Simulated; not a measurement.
# Ge₂H₄ (singlet): from Hartree-Fock to the top rungs at distance Ge1–Ge2 = 3.589 Å, cc-pVDZ

Aim: climb from Hartree-Fock through coupled cluster and multireference methods for Ge₂H₄ (singlet) at one geometry and basis, and see what each rung misses.

Method: cc-pVDZ, core rule «outside noble gas», up to 28 orbitals frozen; program: unnamed code, Gaussian basis.

Plan: UHF; CCSD(T) on RHF; CCSD(T) on UHF; BCCD(T) on RHF; CISD; CCSDT(Q) on RHF; CCSDT(Q) on UHF; CASSCF and MRCISD+Q, 2 electrons in 2 orbitals; CASSCF and NEVPT2, 2 electrons in 2 orbitals; CASSCF and MRCISD+Q, 8 electrons in 8 orbitals; CASSCF and NEVPT2, 8 electrons in 8 orbitals.

22 further runs of the same task are left out: 2 for a known fault of the program, 3 for a mislabelled method, 13 that didn't finish, 4 set aside as unsound or not needed.

## 1. The system

The geometry derives from a PBE0/def2-TZVP stationary point (not a proven minimum). One bond is set to the value named and the two fragments are kept rigid. No spin-orbit coupling is included. The filled d shell of Ge may be among the frozen orbitals whatever the setting's name suggests; the logs give the count.

6 atoms, charge 0, spin multiplicity 1.

Atoms are counted from 1 here; the program's logs count them from 0.

Bond lengths: Ge1–H3 1.539 Å, Ge1–H4 1.539 Å, Ge2–H5 1.539 Å, Ge2–H6 1.539 Å. Angles: H3–Ge1–H4 109.5°, H5–Ge2–H6 109.5°.

In the tables R marks a restricted determinant and U an unrestricted one; 'pair' is the active space of 2 electrons in 2 orbitals; 'frontier' is the active space of 8 electrons in 8 orbitals; energies count from the table's Hartree-Fock row.

## 2. UHF

Input file in.yaml:

```yaml
crystal:
  periodic: [false, false, false]
  atoms:
    - {symbol: Ge, position_ang: [-0.076845, 0.000000, 1.792854]}
    - {symbol: Ge, position_ang: [0.076845, 0.000000, -1.792854]}
    - {symbol: H, position_ang: [0.447274, -1.257455, 2.509627]}
    - {symbol: H, position_ang: [0.447274, 1.257455, 2.509627]}
    - {symbol: H, position_ang: [-0.447274, -1.257455, -2.509627]}
    - {symbol: H, position_ang: [-0.447274, 1.257455, -2.509627]}
basis:
  gaussian: {orbitals: cc-pVDZ}
magnetization: {spin_polarized: true, initial_magnetization: 0}
hamiltonian: {xc: hf}
output: {orbitals: {seedname: orbitals}}
```

Run with:

```
$ dft run in.yaml --threads 1 --pin off --events-out ev --progress --plain --max-ram 2393MiB
```

The program printed:

```text
Functional definition: HF
  name "HF"
  cite "Fock, Z. Phys. 61, 126 (1930) doi:10.1007/BF01340294"
  parent pbe
  exchange = exact_x
  correlation = 0
826 factors; integrals over basis functions are off by at most 1.1e-3 eV
mean field evaluation 1: about -113004.6213 eV, gradient 7.2e0 eV
mean field evaluation 2: about -113004.6248 eV, gradient 7.2e0 eV
mean field evaluation 4: about -113005.4862 eV, gradient 6.1e-1 eV
mean field evaluation 8: about -113005.4992 eV, gradient 6.2e-3 eV
mean field evaluation 16: about -113005.8086 eV, gradient 2.8e-4 eV
mean field evaluation 32: about -113005.4831 eV, gradient 7.4e-1 eV
mean field -113005.80858106 eV, -4152.8868672657 hartree, gradient 2.3e-5 eV, S^2 0.913738; 3 other end points of the search recorded, 0 dependent functions left out
reference -113005.80858106 eV, -4152.8868672657 hartree; 34, 34 occupied and 40, 40 virtual orbitals, 826 factors
Total energy: -113005.80858106 eV, -4152.8868672657 hartree
```

Wall time 5.5 s (1 thread of Arm Neoverse V1, shared host).

From the report: ⟨S²⟩ of the determinant 0.914 (pure singlet: 0.00). The determinant is far from a pure spin state, so its energy mixes those of several spin states (harmless only where they are near-degenerate, as at dissociation).

The unrestricted solution breaks the spin symmetry, so the restricted determinant is unstable here.

## 3. CCSD(T) on RHF

in.yaml: that of step 2 with these lines changed.

```diff
@@ -11,4 +11,3 @@
   gaussian: {orbitals: cc-pVDZ}
-magnetization: {spin_polarized: true, initial_magnetization: 0}
-hamiltonian: {xc: hf}
-output: {orbitals: {seedname: orbitals}}
+magnetization: {spin_polarized: false}
+correlation: {method: ccsd_t, electrons: outside_noble_gas}
```

Launched as before.

The program printed:

```text
Functional definition: HF
  name "HF"
  cite "Fock, Z. Phys. 61, 126 (1930) doi:10.1007/BF01340294"
  parent pbe
  exchange = exact_x
  correlation = 0
826 factors; integrals over basis functions are off by at most 1.1e-3 eV
mean field evaluation 1: about -113004.6213 eV, gradient 1.0e1 eV
mean field evaluation 2: about -113004.6248 eV, gradient 1.0e1 eV
mean field evaluation 4: about -113005.4862 eV, gradient 8.7e-1 eV
mean field evaluation 8: about -113005.4992 eV, gradient 2.3e-4 eV
mean field evaluation 16: about -113005.4942 eV, gradient 8.1e-2 eV
mean field -113005.49915952 eV, -4152.8754962340 hartree, gradient 1.4e-6 eV, S^2 0.000000; 0 other end points of the search recorded, 0 dependent functions left out; unrestricted orbitals would lower it
28 core orbitals not correlated: weight in the atoms' cores, before any rotation towards them, 0.999 or more for the frozen orbitals, at most 0.000 for the correlated occupied ones
reference -113005.49915952 eV, -4152.8754962340 hartree; 6, 6 occupied and 40, 40 virtual orbitals, 826 factors
second order -4.61963879 eV of doubles, -0.00000000 eV of singles
cycle   1  -5.56000216 eV  change   -9.4e-1 eV  update   8.6e-2
cycle   2  -5.94690244 eV  change   -3.9e-1 eV  update   3.8e-2
cycle   3  -5.98386002 eV  change   -3.7e-2 eV  update   1.8e-2
cycle   4  -5.98962401 eV  change   -5.8e-3 eV  update   1.1e-2
cycle   5  -5.99528704 eV  change   -5.7e-3 eV  update   7.0e-3
cycle   6  -5.99748228 eV  change   -2.2e-3 eV  update   4.0e-3
cycle   7  -5.99833219 eV  change   -8.5e-4 eV  update   2.1e-3
cycle   8  -5.99913821 eV  change   -8.1e-4 eV  update   1.1e-3
cycle   9  -5.99907258 eV  change    6.6e-5 eV  update   5.0e-4
cycle  10  -5.99896030 eV  change    1.1e-4 eV  update   2.7e-4
cycle  11  -5.99904382 eV  change   -8.4e-5 eV  update   1.6e-4
cycle  12  -5.99906047 eV  change   -1.7e-5 eV  update   5.9e-5
cycle  13  -5.99905132 eV  change    9.1e-6 eV  update   2.6e-5
cycle  14  -5.99902105 eV  change    3.0e-5 eV  update   1.2e-5
cycle  15  -5.99901500 eV  change    6.0e-6 eV  update   3.7e-6
perturbative correction -0.15075345 eV, -0.0055400871 hartree
Total energy: -113011.64892798 eV, -4153.1014960563 hartree
```

It took 2.4 s on 1 thread of Arm Neoverse V1, shared host.

From the report: correlation -6.1498 eV; T1 0.020; largest double amplitude 0.15.

## 4. CCSD(T) on UHF

in.yaml: that of step 3 with these lines changed.

```diff
@@ -11,3 +11,3 @@
   gaussian: {orbitals: cc-pVDZ}
-magnetization: {spin_polarized: false}
+magnetization: {spin_polarized: true, initial_magnetization: 0}
 correlation: {method: ccsd_t, electrons: outside_noble_gas}
```

Same command.

The program printed:

```text
Functional definition: HF
  name "HF"
  cite "Fock, Z. Phys. 61, 126 (1930) doi:10.1007/BF01340294"
  parent pbe
  exchange = exact_x
  correlation = 0
826 factors; integrals over basis functions are off by at most 1.1e-3 eV
mean field evaluation 1: about -113004.6213 eV, gradient 7.2e0 eV
mean field evaluation 2: about -113004.6248 eV, gradient 7.2e0 eV
mean field evaluation 4: about -113005.4862 eV, gradient 6.1e-1 eV
mean field evaluation 8: about -113005.4992 eV, gradient 6.2e-3 eV
mean field evaluation 16: about -113005.8083 eV, gradient 3.4e-2 eV
mean field evaluation 32: about -113005.2625 eV, gradient 1.7e-6 eV
mean field evaluation 64: about -113005.2326 eV, gradient 7.5e-1 eV
mean field evaluation 96: about -113004.6764 eV, gradient 1.3e0 eV
mean field evaluation 128: about -113004.7436 eV, gradient 1.4e0 eV
mean field evaluation 160: about -113004.5964 eV, gradient 3.2e0 eV
mean field evaluation 192: about -113001.0703 eV, gradient 1.0e1 eV
mean field evaluation 224: about -113004.2933 eV, gradient 2.5e0 eV
mean field -113005.80858106 eV, -4152.8868672657 hartree, gradient 2.8e-6 eV, S^2 0.913737; 7 other end points of the search recorded, 0 dependent functions left out
determinant -113005.80858106 eV, -4152.8868672657 hartree, with singles and doubles -113011.39034916 eV, -4153.0919934601 hartree
determinant -113005.26252861 eV, -4152.8668002083 hartree, with singles and doubles -113010.78084954 eV, -4153.0695947620 hartree
determinant -113005.04643867 eV, -4152.8588590497 hartree, with singles and doubles -113011.14798035 eV, -4153.0830865706 hartree
determinant -113005.80858106 eV, -4152.8868672657 hartree, with singles and doubles -113011.43170642 eV, -4153.0935133114 hartree
determinant -113005.04643867 eV, -4152.8588590497 hartree, with singles and doubles -113011.26168791 eV, -4153.0872652464 hartree
determinant -113005.49915952 eV, -4152.8754962341 hartree, with singles and doubles -113011.49496036 eV, -4153.0958378509 hartree
28 core orbitals not correlated: weight in the atoms' cores, before any rotation towards them, 0.999 or more for the frozen orbitals, at most 0.000 for the correlated occupied ones
reference -113005.80858106 eV, -4152.8868672657 hartree; 6, 6 occupied and 40, 40 virtual orbitals, 826 factors
second order -4.17595948 eV of doubles, -0.00000000 eV of singles
cycle   1  -5.62312935 eV  change   -4.0e-6 eV  update   3.7e-6
perturbative correction -0.15078496 eV, -0.0055412452 hartree
Total energy: -113011.58249537 eV, -4153.0990547030 hartree
```

Run time: 28 s. Hardware: 1 thread of Arm Neoverse V1, shared host.

From the report: ⟨S²⟩ of the determinant 0.914 (pure singlet: 0.00); correlation -5.7739 eV; T1 0.073; largest double amplitude 0.12. The determinant is far from a pure spin state, so its energy mixes those of several spin states (harmless only where they are near-degenerate, as at dissociation).

## 5. BCCD(T) on RHF

in.yaml: that of step 4 with these lines changed.

```diff
@@ -11,3 +11,3 @@
   gaussian: {orbitals: cc-pVDZ}
-magnetization: {spin_polarized: true, initial_magnetization: 0}
-correlation: {method: ccsd_t, electrons: outside_noble_gas}
+magnetization: {spin_polarized: false}
+correlation: {method: bccd_t, electrons: outside_noble_gas}
```

Same command.

The program printed:

```text
Functional definition: HF
  name "HF"
  cite "Fock, Z. Phys. 61, 126 (1930) doi:10.1007/BF01340294"
  parent pbe
  exchange = exact_x
  correlation = 0
826 factors; integrals over basis functions are off by at most 1.1e-3 eV
mean field evaluation 1: about -113004.6213 eV, gradient 1.0e1 eV
mean field evaluation 2: about -113004.6248 eV, gradient 1.0e1 eV
mean field evaluation 4: about -113005.4862 eV, gradient 8.7e-1 eV
mean field evaluation 8: about -113005.4992 eV, gradient 2.3e-4 eV
mean field evaluation 16: about -113005.4942 eV, gradient 8.1e-2 eV
mean field -113005.49915952 eV, -4152.8754962340 hartree, gradient 1.4e-6 eV, S^2 0.000000; 0 other end points of the search recorded, 0 dependent functions left out; unrestricted orbitals would lower it
28 core orbitals not correlated: weight in the atoms' cores, before any rotation towards them, 0.999 or more for the frozen orbitals, at most 0.000 for the correlated occupied ones
reference -113005.49915952 eV, -4152.8754962340 hartree; 6, 6 occupied and 40, 40 virtual orbitals, 826 factors
second order -4.61963879 eV of doubles, -0.00000000 eV of singles
cycle   1  -5.57283400 eV  change   -9.5e-1 eV  update   8.6e-2
cycle   2  -5.95273266 eV  change   -3.8e-1 eV  update   3.8e-2
cycle   3  -5.98308248 eV  change   -3.0e-2 eV  update   1.8e-2
cycle   4  -5.98530978 eV  change   -2.2e-3 eV  update   1.2e-2
cycle   5  -5.99028312 eV  change   -5.0e-3 eV  update   7.5e-3
cycle   6  -5.99050035 eV  change   -2.2e-4 eV  update   4.4e-3
cycle   7  -5.98974681 eV  change    7.5e-4 eV  update   2.5e-3
cycle   8  -5.98977337 eV  change   -2.7e-5 eV  update   1.2e-3
cycle   9  -5.98903648 eV  change    7.4e-4 eV  update   5.2e-4
cycle  10  -5.98882428 eV  change    2.1e-4 eV  update   2.5e-4
cycle  11  -5.98883007 eV  change   -5.8e-6 eV  update   1.5e-4
cycle  12  -5.98886537 eV  change   -3.5e-5 eV  update   5.6e-5
cycle  13  -5.98887110 eV  change   -5.7e-6 eV  update   2.6e-5
cycle  14  -5.98885212 eV  change    1.9e-5 eV  update   1.1e-5
cycle  15  -5.98884834 eV  change    3.8e-6 eV  update   3.3e-6
perturbative correction -0.16145347 eV, -0.0059333057 hartree
Total energy: -113011.64946134 eV, -4153.1015156569 hartree
```

It took 2.7 s on 1 thread of Arm Neoverse V1, shared host.

From the report: correlation -6.1503 eV; largest double amplitude 0.15.

## 6. CISD

in.yaml: that of step 5 with these lines changed.

```diff
@@ -11,3 +11,2 @@
   gaussian: {orbitals: cc-pVDZ}
-magnetization: {spin_polarized: false}
-correlation: {method: bccd_t, electrons: outside_noble_gas}
+correlation: {active_space: {ras: {orbitals: [6, 0, 40], electrons: 12, max_holes: 2, max_particles: 2}, fixed_orbitals: true}}
```

Launched as before.

The program printed:

```text
Functional definition: HF
  name "HF"
  cite "Fock, Z. Phys. 61, 126 (1930) doi:10.1007/BF01340294"
  parent pbe
  exchange = exact_x
  correlation = 0
826 factors; integrals over basis functions are off by at most 1.1e-3 eV
mean field evaluation 1: about -113004.6213 eV, gradient 1.0e1 eV
mean field evaluation 2: about -113004.6248 eV, gradient 1.0e1 eV
mean field evaluation 4: about -113005.4862 eV, gradient 8.7e-1 eV
mean field evaluation 8: about -113005.4992 eV, gradient 2.3e-4 eV
mean field -113005.49915952 eV, -4152.8754962340 hartree, gradient 1.4e-6 eV, S^2 0.000000; 0 other end points of the search recorded, 0 dependent functions left out
reference -113005.49915952 eV, -4152.8754962340 hartree; 34, 34 occupied and 40, 40 virtual orbitals, 826 factors
state -113010.88520252 eV, -4153.0734296633 hartree
Total energy: -113010.88520252 eV, -4153.0734296633 hartree
```

Wall time 2.6 s (1 thread of Arm Neoverse V1, shared host).

From the report: 20,497 determinants.

## 7. CCSDT(Q) on RHF

in.yaml: that of step 6 with these lines changed.

```diff
@@ -11,2 +11,3 @@
   gaussian: {orbitals: cc-pVDZ}
-correlation: {active_space: {ras: {orbitals: [6, 0, 40], electrons: 12, max_holes: 2, max_particles: 2}, fixed_orbitals: true}}
+magnetization: {spin_polarized: false}
+correlation: {method: ccsdt_q, electrons: outside_noble_gas}
```

Launched as before.

The program printed:

```text
Functional definition: HF
  name "HF"
  cite "Fock, Z. Phys. 61, 126 (1930) doi:10.1007/BF01340294"
  parent pbe
  exchange = exact_x
  correlation = 0
1470 factors; integrals over basis functions are off by at most 1.2e-7 eV
mean field evaluation 1: about -113004.6236 eV, gradient 1.0e1 eV
mean field evaluation 2: about -113004.6257 eV, gradient 1.0e1 eV
mean field evaluation 4: about -113005.4858 eV, gradient 8.7e-1 eV
mean field evaluation 8: about -113005.4993 eV, gradient 2.1e-4 eV
mean field evaluation 16: about -113005.4969 eV, gradient 8.1e-2 eV
mean field -113005.49929006 eV, -4152.8755010310 hartree, gradient 1.2e-6 eV, S^2 0.000000; 0 other end points of the search recorded, 0 dependent functions left out; unrestricted orbitals would lower it
28 core orbitals not correlated: weight in the atoms' cores, before any rotation towards them, 0.999 or more for the frozen orbitals, at most 0.000 for the correlated occupied ones
reference -113005.49929006 eV, -4152.8755010310 hartree; 6, 6 occupied and 40, 40 virtual orbitals, 1470 factors
second order -4.61969542 eV of doubles, -0.00000000 eV of singles
cycle   1  -5.56001374 eV  change   -9.4e-1 eV  update   9.1e-2
cycle   2  -6.05047756 eV  change   -4.9e-1 eV  update   4.5e-2
cycle   3  -6.13766133 eV  change   -8.7e-2 eV  update   2.6e-2
cycle   4  -6.15717345 eV  change   -2.0e-2 eV  update   1.8e-2
cycle   5  -6.17210075 eV  change   -1.5e-2 eV  update   1.4e-2
cycle   6  -6.18855726 eV  change   -1.6e-2 eV  update   1.1e-2
cycle   7  -6.20140465 eV  change   -1.3e-2 eV  update   7.1e-3
cycle   8  -6.21181526 eV  change   -1.0e-2 eV  update   4.7e-3
cycle   9  -6.21574298 eV  change   -3.9e-3 eV  update   2.6e-3
cycle  10  -6.21378879 eV  change    2.0e-3 eV  update   1.3e-3
cycle  11  -6.21395335 eV  change   -1.6e-4 eV  update   7.1e-4
cycle  12  -6.21479037 eV  change   -8.4e-4 eV  update   3.6e-4
cycle  13  -6.21505016 eV  change   -2.6e-4 eV  update   1.9e-4
cycle  14  -6.21523931 eV  change   -1.9e-4 eV  update   1.1e-4
cycle  15  -6.21519645 eV  change    4.3e-5 eV  update   6.5e-5
cycle  16  -6.21513032 eV  change    6.6e-5 eV  update   4.0e-5
cycle  17  -6.21513416 eV  change   -3.8e-6 eV  update   1.9e-5
cycle  18  -6.21514978 eV  change   -1.6e-5 eV  update   1.0e-5
cycle  19  -6.21517078 eV  change   -2.1e-5 eV  update   6.1e-6
cycle  20  -6.21517909 eV  change   -8.3e-6 eV  update   2.6e-6
cycle  21  -6.21517918 eV  change   -9.2e-8 eV  update   1.1e-6
perturbative correction -0.01011645 eV, -0.0003717728 hartree
Total energy: -113011.72458569 eV, -4153.1042764258 hartree
```

Run time: 23 s. Hardware: 1 thread of Arm Neoverse V1, shared host; peak memory 0.39 GiB.

From the report: correlation -6.2253 eV; T1 0.031; largest double amplitude 0.24.

## 8. CCSDT(Q) on UHF

in.yaml: that of step 7 with these lines changed.

```diff
@@ -11,3 +11,3 @@
   gaussian: {orbitals: cc-pVDZ}
-magnetization: {spin_polarized: false}
+magnetization: {spin_polarized: true, initial_magnetization: 0}
 correlation: {method: ccsdt_q, electrons: outside_noble_gas}
```

The command is unchanged.

The program printed:

```text
Functional definition: HF
  name "HF"
  cite "Fock, Z. Phys. 61, 126 (1930) doi:10.1007/BF01340294"
  parent pbe
  exchange = exact_x
  correlation = 0
1470 factors; integrals over basis functions are off by at most 1.2e-7 eV
mean field evaluation 1: about -113004.6236 eV, gradient 7.2e0 eV
mean field evaluation 2: about -113004.6257 eV, gradient 7.2e0 eV
mean field evaluation 4: about -113005.4854 eV, gradient 6.1e-1 eV
mean field evaluation 8: about -113005.4993 eV, gradient 6.4e-3 eV
mean field evaluation 16: about -113005.8089 eV, gradient 3.3e-2 eV
mean field evaluation 32: about -113005.2627 eV, gradient 1.8e-6 eV
mean field evaluation 64: about -113005.2612 eV, gradient 1.6e-1 eV
mean field evaluation 96: about -113003.0304 eV, gradient 3.0e0 eV
mean field evaluation 128: about -113005.4992 eV, gradient 2.8e-2 eV
mean field evaluation 160: about -112997.0530 eV, gradient 7.6e0 eV
mean field evaluation 192: about -113002.4882 eV, gradient 5.8e0 eV
mean field evaluation 224: about -113003.4045 eV, gradient 5.4e0 eV
mean field evaluation 256: about -113005.4971 eV, gradient 1.7e-2 eV
mean field -113005.80871640 eV, -4152.8868722394 hartree, gradient 2.2e-6 eV, S^2 0.913742; 7 other end points of the search recorded, 0 dependent functions left out
determinant -113005.80871640 eV, -4152.8868722394 hartree, with singles and doubles -113011.39048783 eV, -4153.0919985561 hartree
determinant -113005.26265946 eV, -4152.8668050169 hartree, with singles and doubles -113010.78097963 eV, -4153.0695995429 hartree
determinant -113005.04656876 eV, -4152.8588638303 hartree, with singles and doubles -113011.14812099 eV, -4153.0830917389 hartree
determinant -113005.80871640 eV, -4152.8868722394 hartree, with singles and doubles -113011.43184641 eV, -4153.0935184556 hartree
determinant -113005.04656876 eV, -4152.8588638303 hartree, with singles and doubles -113011.26182742 eV, -4153.0872703732 hartree
determinant -113005.49929006 eV, -4152.8755010310 hartree, with singles and doubles -113011.49510095 eV, -4153.0958430173 hartree
28 core orbitals not correlated: weight in the atoms' cores, before any rotation towards them, 0.999 or more for the frozen orbitals, at most 0.000 for the correlated occupied ones
reference -113005.80871640 eV, -4152.8868722394 hartree; 6, 6 occupied and 40, 40 virtual orbitals, 1470 factors
second order -4.17600610 eV of doubles, -0.00000000 eV of singles
cycle   1  -5.05773699 eV  change   -8.8e-1 eV  update   8.8e-2
cycle   2  -5.55663409 eV  change   -5.0e-1 eV  update   4.9e-2
cycle   3  -5.63104773 eV  change   -7.4e-2 eV  update   3.3e-2
cycle   4  -5.69802797 eV  change   -6.7e-2 eV  update   2.7e-2
cycle   5  -5.74001034 eV  change   -4.2e-2 eV  update   2.0e-2
cycle   6  -5.78140901 eV  change   -4.1e-2 eV  update   1.5e-2
cycle   7  -5.80631760 eV  change   -2.5e-2 eV  update   1.1e-2
cycle   8  -5.82510295 eV  change   -1.9e-2 eV  update   8.9e-3
cycle   9  -5.83677578 eV  change   -1.2e-2 eV  update   7.6e-3
cycle  10  -5.84426817 eV  change   -7.5e-3 eV  update   6.8e-3
cycle  11  -5.86144958 eV  change   -1.7e-2 eV  update   6.0e-3
cycle  12  -5.88026187 eV  change   -1.9e-2 eV  update   4.6e-3
cycle  13  -5.88655387 eV  change   -6.3e-3 eV  update   2.7e-3
cycle  14  -5.88670439 eV  change   -1.5e-4 eV  update   1.6e-3
cycle  15  -5.88570805 eV  change    1.0e-3 eV  update   9.6e-4
cycle  16  -5.88480436 eV  change    9.0e-4 eV  update   6.5e-4
cycle  17  -5.88438699 eV  change    4.2e-4 eV  update   4.3e-4
cycle  18  -5.88431566 eV  change    7.1e-5 eV  update   2.8e-4
cycle  19  -5.88436781 eV  change   -5.2e-5 eV  update   1.9e-4
cycle  20  -5.88438847 eV  change   -2.1e-5 eV  update   1.2e-4
cycle  21  -5.88439783 eV  change   -9.4e-6 eV  update   8.2e-5
cycle  22  -5.88440838 eV  change   -1.1e-5 eV  update   5.3e-5
cycle  23  -5.88443881 eV  change   -3.0e-5 eV  update   3.8e-5
cycle  24  -5.88447376 eV  change   -3.5e-5 eV  update   2.6e-5
cycle  25  -5.88449547 eV  change   -2.2e-5 eV  update   1.9e-5
cycle  26  -5.88451665 eV  change   -2.1e-5 eV  update   1.5e-5
cycle  27  -5.88453143 eV  change   -1.5e-5 eV  update   1.1e-5
cycle  28  -5.88453586 eV  change   -4.4e-6 eV  update   6.8e-6
cycle  29  -5.88453765 eV  change   -1.8e-6 eV  update   4.5e-6
cycle  30  -5.88454071 eV  change   -3.1e-6 eV  update   3.4e-6
cycle  31  -5.88454406 eV  change   -3.3e-6 eV  update   2.7e-6
cycle  32  -5.88454811 eV  change   -4.1e-6 eV  update   2.2e-6
cycle  33  -5.88455251 eV  change   -4.4e-6 eV  update   1.8e-6
cycle  34  -5.88455529 eV  change   -2.8e-6 eV  update   1.3e-6
cycle  35  -5.88455785 eV  change   -2.6e-6 eV  update   9.6e-7
cycle  36  -5.88455901 eV  change   -1.2e-6 eV  update   7.1e-7
cycle  37  -5.88455954 eV  change   -5.3e-7 eV  update   5.0e-7
cycle  38  -5.88456020 eV  change   -6.6e-7 eV  update   4.0e-7
cycle  39  -5.88456114 eV  change   -9.4e-7 eV  update   3.6e-7
cycle  40  -5.88456181 eV  change   -6.7e-7 eV  update   2.7e-7
cycle  41  -5.88456217 eV  change   -3.6e-7 eV  update   1.9e-7
perturbative correction -0.02071834 eV, -0.0007613849 hartree
Total energy: -113011.71399691 eV, -4153.1038872953 hartree
```

Wall time 2.1 min (1 thread of Arm Neoverse V1, shared host); peak memory 0.66 GiB.

From the report: ⟨S²⟩ of the determinant 0.914 (pure singlet: 0.00); correlation -5.9053 eV; T1 0.104; largest double amplitude 0.27. The determinant is far from a pure spin state, so its energy mixes those of several spin states (harmless only where they are near-degenerate, as at dissociation).

(Part 1 of 2 ends here.)
